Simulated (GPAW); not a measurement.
# MnCo (Pm-3m) in GPAW: reference runs, part 2 of 2

GPAW 26.7.0.

## (4) Equation of state, PBE, collinear spin, ferromagnetic start

File run.py:

```python
from ase import Atoms
from ase.eos import EquationOfState
from ase.io import Trajectory
from ase.units import GPa
from gpaw import GPAW, PW

atoms = Atoms(['Co', 'Mn'],
              cell=[[2.8536, 0.0, 0.0],
                    [0.0, 2.8536, 0.0],
                    [0.0, 0.0, 2.8536]],
              scaled_positions=[[0.5, 0.5, 0.5],
                                [0.0, 0.0, 0.0]],
              pbc=True)
atoms.set_initial_magnetic_moments([2.0, 4.0])

traj = Trajectory('eos.traj', 'w')
volumes, energies = [], []
for x in [0.94, 0.96, 0.98, 1.0, 1.02, 1.04, 1.06]:
    a = atoms.copy()
    a.set_cell(atoms.cell * x**(1 / 3), scale_atoms=True)
    calc = GPAW(mode=PW(600),
                xc='PBE',
                kpts={'size': (9, 9, 9), 'gamma': True},
                occupations={'name': 'fermi-dirac', 'width': 0.05},
                nbands=24,
                convergence={'density': 1e-05, 'energy': 1e-05},
                maxiter=150,
                txt=f'eos-{x:.2f}.txt')
    a.calc = calc
    energies.append(a.get_potential_energy(force_consistent=True))
    volumes.append(a.get_volume())
    p = -a.get_stress()[:3].mean() / GPa
    calc.write(f'eos-{x:.2f}.gpw')
    traj.write(a)
    print(f'{x:.2f} {volumes[-1]:10.4f} A^3 {energies[-1]:14.6f} eV {p:9.3f} GPa', flush=True)

v0, e0, B = EquationOfState(volumes, energies, eos='birchmurnaghan').fit()
print(f'V0 = {v0:.4f} A^3, E0 = {e0:.6f} eV, B0 = {B / GPa:.2f} GPa')
```

Potentials or basis: GPAW PAW data sets (gpaw-data 1.2.1), pw.

Run with:

```console
$ OMP_NUM_THREADS=1 python run.py
```

What it wrote:

```text
__  _  _
 | _ |_)|_||  |
 |__||  | ||/\| - 26.7.0

Input parameters:
  mode=PW(ecut=600.0),
  convergence={'density': 1e-05, 'energy': 1e-05},
  kpts=MonkhorstPack(size=(9, 9, 9), gamma=True),
  maxiter=150,
  nbands=24,
  occupations=Occupations(name='fermi-dirac', width=0.05),
  xc=XC(name='PBE')

Diagonalizing LCAO Hamiltonian
Converting LCAO to pw mode
   .------.
  /|      |
 * |  Co  |
 | .------.
 |/      /
 Mn-----*

Atoms  # Å, Bohr magnetons
|   | symbol |        x |        y |        z |    initial magnetic moments |
|---|--------|----------|----------|----------|-----------------------------|
| 0 |     Co | 1.397673 | 1.397673 | 1.397673 | ( 0.0000,  0.0000,  2.0000) |
| 1 |     Mn | 0.000000 | 0.000000 | 0.000000 | ( 0.0000,  0.0000,  4.0000) |

Unit cell  # Å
| periodic |        x |        y |        z |  lengths |    angles |
|----------|----------|----------|----------|----------|-----------|
|      yes | 2.795347 | 0.000000 | 0.000000 | 2.795347 | 90.000000 |
|      yes | 0.000000 | 2.795347 | 0.000000 | 2.795347 | 90.000000 |
|      yes | 0.000000 | 0.000000 | 2.795347 | 2.795347 | 90.000000 |

Number of symmetries: 48
Symmetry operations  # r_c * U_cc + t_c -> r_c
|    | kind |            matrix            |
|----|------|------------------------------|
|  0 |  E   |  1, 0, 0,  0, 1, 0,  0, 0, 1 |
|  1 |  σ   |  1, 0, 0,  0, 1, 0,  0, 0,-1 |
|  2 |  σ   |  1, 0, 0,  0, 0, 1,  0, 1, 0 |
|  3 |  C4  |  1, 0, 0,  0, 0, 1,  0,-1, 0 |
|  4 |  C4  |  1, 0, 0,  0, 0,-1,  0, 1, 0 |
|  5 |  σ   |  1, 0, 0,  0, 0,-1,  0,-1, 0 |
|  6 |  σ   |  1, 0, 0,  0,-1, 0,  0, 0, 1 |
|  7 |  C2  |  1, 0, 0,  0,-1, 0,  0, 0,-1 |
|  8 |  σ   |  0, 1, 0,  1, 0, 0,  0, 0, 1 |
|  9 |  C2  |  0, 1, 0,  1, 0, 0,  0, 0,-1 |
| 10 |  C3  |  0, 1, 0,  0, 0, 1,  1, 0, 0 |
| 11 |  S6  |  0, 1, 0,  0, 0, 1, -1, 0, 0 |
| 12 |  S6  |  0, 1, 0,  0, 0,-1,  1, 0, 0 |
| 13 |  C3  |  0, 1, 0,  0, 0,-1, -1, 0, 0 |
| 14 |  C4  |  0, 1, 0, -1, 0, 0,  0, 0, 1 |
| 15 |  S4  |  0, 1, 0, -1, 0, 0,  0, 0,-1 |
| 16 |  C3  |  0, 0, 1,  1, 0, 0,  0, 1, 0 |
| 17 |  S6  |  0, 0, 1,  1, 0, 0,  0,-1, 0 |
| 18 |  σ   |  0, 0, 1,  0, 1, 0,  1, 0, 0 |
| 19 |  C4  |  0, 0, 1,  0, 1, 0, -1, 0, 0 |
| 20 |  C2  |  0, 0, 1,  0,-1, 0,  1, 0, 0 |
| 21 |  S4  |  0, 0, 1,  0,-1, 0, -1, 0, 0 |
| 22 |  S6  |  0, 0, 1, -1, 0, 0,  0, 1, 0 |
| 23 |  C3  |  0, 0, 1, -1, 0, 0,  0,-1, 0 |
[... 132 lines left out ...]
  Maximum mixing coefficient: 0.75
  Old densities: 10
  SVD Regularization: 0.005
  Good broyden scale: 1.0
  Trust region scale: 1.0
  Backstep threshold: 4.0
  History deletion threshold: 6.0
  Fourier metric: weight=20.0, sigma=0.015

occupation numbers:
  Fermi-Dirac:
    width: 0.0500  # eV

poisson solver:
  ecut: 4800.0  # eV

xc functional:
  name: PBE with 2 nearest neighbor stencil

convergence criteria:
- Maximum integral of absolute [dens]ity change: 1e-05 electrons / valence electron
- Maximum [total energy] change in last 3 cyles: 1e-05 eV / valence electron
- Maximum integral of absolute [eigenst]ate change: 4e-08 eV^2 / valence electron
maximum number of iterations: 150

SCF iterations
|iter     | |      energy | eigst |  dens |  magmom |
|---------|-|-------------|-------|-------|---------|
|iter:   1| |  -17.590070 | +0.24 |       |  +6.0104|
|iter:   2| |  -17.530478 | -2.41 | -0.91 |  +5.9120|
|iter:   3| |  -17.644909 | -2.80 | -1.00 |  +5.5379|
|iter:   4| |  -17.814085 | -3.04 | -1.07 |  +4.9241|
|iter:   5| |  -17.935268 | -3.07 | -1.35 |  +4.2455|
|iter:   6| |  -17.949008 | -3.86 | -1.88 |  +3.9865|
|iter:   7| |  -17.949961 | -4.89 | -2.34 |  +3.9254|
|iter:   8| |  -17.950098 | -5.46 | -2.64 |  +3.9506|
|iter:   9| |  -17.950101c| -6.46 | -3.24 |  +3.9548|
|iter:  10| |  -17.950106c| -7.18 | -3.59 |  +3.9515|
|iter:  11| |  -17.950108c| -7.66c| -4.00 |  +3.9510|
|iter:  12| |  -17.950108c| -8.30c| -4.90 |  +3.9509|
|iter:  13| |  -17.950108c| -8.33c| -5.17c|  +3.9509|

Converged in 13 steps
Energy contributions relative to reference atoms: (reference = -69416.797978)

Energy contributions:
  Kinetic:          18.647524
  Coulomb:         -15.336921
  Zero:              0.142628
  External:          0.000000
  Xc:              -21.396588
  Entropy:          -0.013502
  Spinorbit:         0.000000
  ----------------------------
  Free energy:     -17.956859
  Extrapolated:    -17.950108

dipole moment: (-6.361925, -6.361925, -6.361925)  # |e|*Ang

Total magnetic moment: (0.000000, 0.000000, 3.950904)

Local magnetic moments
|        x |        y |        z |
|----------|----------|----------|
| 0.000000 | 0.000000 | 1.287656 |  # Co   0
| 0.000000 | 0.000000 | 2.637456 |  # Mn   1

Fermi level: 10.744
Eigenvalues  # (at kpt = [0.000, 0.000, 0.000])
| band index |      eig [eV] | occ [0-1] |      eig [eV] | occ [0-1] |
|------------|---------------|-----------|---------------|-----------|
|          0 |       -69.668 |     1.000 |       -66.672 |     1.000 |
|        ... |               |           |               |           |
|          3 |       -38.384 |     1.000 |       -35.456 |     1.000 |
|          4 |         1.763 |     1.000 |         2.065 |     1.000 |
|          5 |         5.497 |     1.000 |         7.160 |     1.000 |
|          6 |         5.497 |     1.000 |         7.160 |     1.000 |
|          7 |         8.337 |     1.000 |         9.632 |     1.000 |
|          8 |         8.337 |     1.000 |         9.632 |     1.000 |
[... 8 lines left out ...]
|         17 |        20.632 |     0.000 |        21.003 |     0.000 |
|         18 |        26.693 |     0.000 |        27.874 |     0.000 |
|        ... |               |           |               |           |
|         23 |        35.539 |     0.000 |        35.471 |     0.000 |

No gap
No difference between direct/indirect transitions

Stress tensor  # eV/Ang^3
|         x |         y |         z |
|-----------|-----------|-----------|
| -0.090855 | -0.000000 |  0.000000 |
| -0.000000 | -0.090855 |  0.000000 |
|  0.000000 |  0.000000 | -0.090855 |

# Writing to eos-0.94.gpw (mode='')
```

stdout:

```text
0.94    21.8427 A^3     -17.956859 eV    14.557 GPa
0.96    22.3075 A^3     -17.993535 eV     9.342 GPa
0.98    22.7722 A^3     -18.015914 eV     4.573 GPa
1.00    23.2370 A^3     -18.024890 eV     0.216 GPa
1.02    23.7017 A^3     -18.021707 eV    -3.668 GPa
1.04    24.1664 A^3     -18.007801 eV    -7.077 GPa
1.06    24.6312 A^3     -17.984701 eV   -10.104 GPa
V0 = 23.3441 A^3, E0 = -18.025052 eV, B0 = 201.06 GPa
```

Wall time 4.8 min (1 thread of Arm Neoverse V1, shared host); peak memory 0.25 GiB.

Results:

| Item | Value |
| --- | --- |
| Equilibrium volume | 11.67 Å³/atom |
| Bulk modulus | 201 GPa |
| Pressure derivative of the bulk modulus | 4.4 (rough: it moves with the points fitted) |

Energy against volume, from the lowest point:
```csv
volume (Å³/atom),energy (meV/atom)
10.921,34.02
11.154,15.68
11.386,4.49
11.618,0.00
11.851,1.59
12.083,8.54
12.316,20.09
```

## (5) Overview

| task | cell | gap on the mesh (eV) | pressure (GPa) | moment (μB) |
| --- | --- | --- | --- | --- |
| single point | as given | none | 0.2 | 4.02 |
| single point | atoms moved at random, drawn with an rms of 0.05 Å | none | 0.3 | 4.02 |
| equation of state | as given | - | - | - |

Alike in all rows: level PBE; potentials or basis GPAW PAW data sets (gpaw-data 1.2.1), pw; spin collinear, ferromagnetic start; k mesh 9 × 9 × 9; cutoff (eV) 600; smearing fermi-dirac 0.05 eV.

Absolute energies hang on the potentials; compare differences alone.
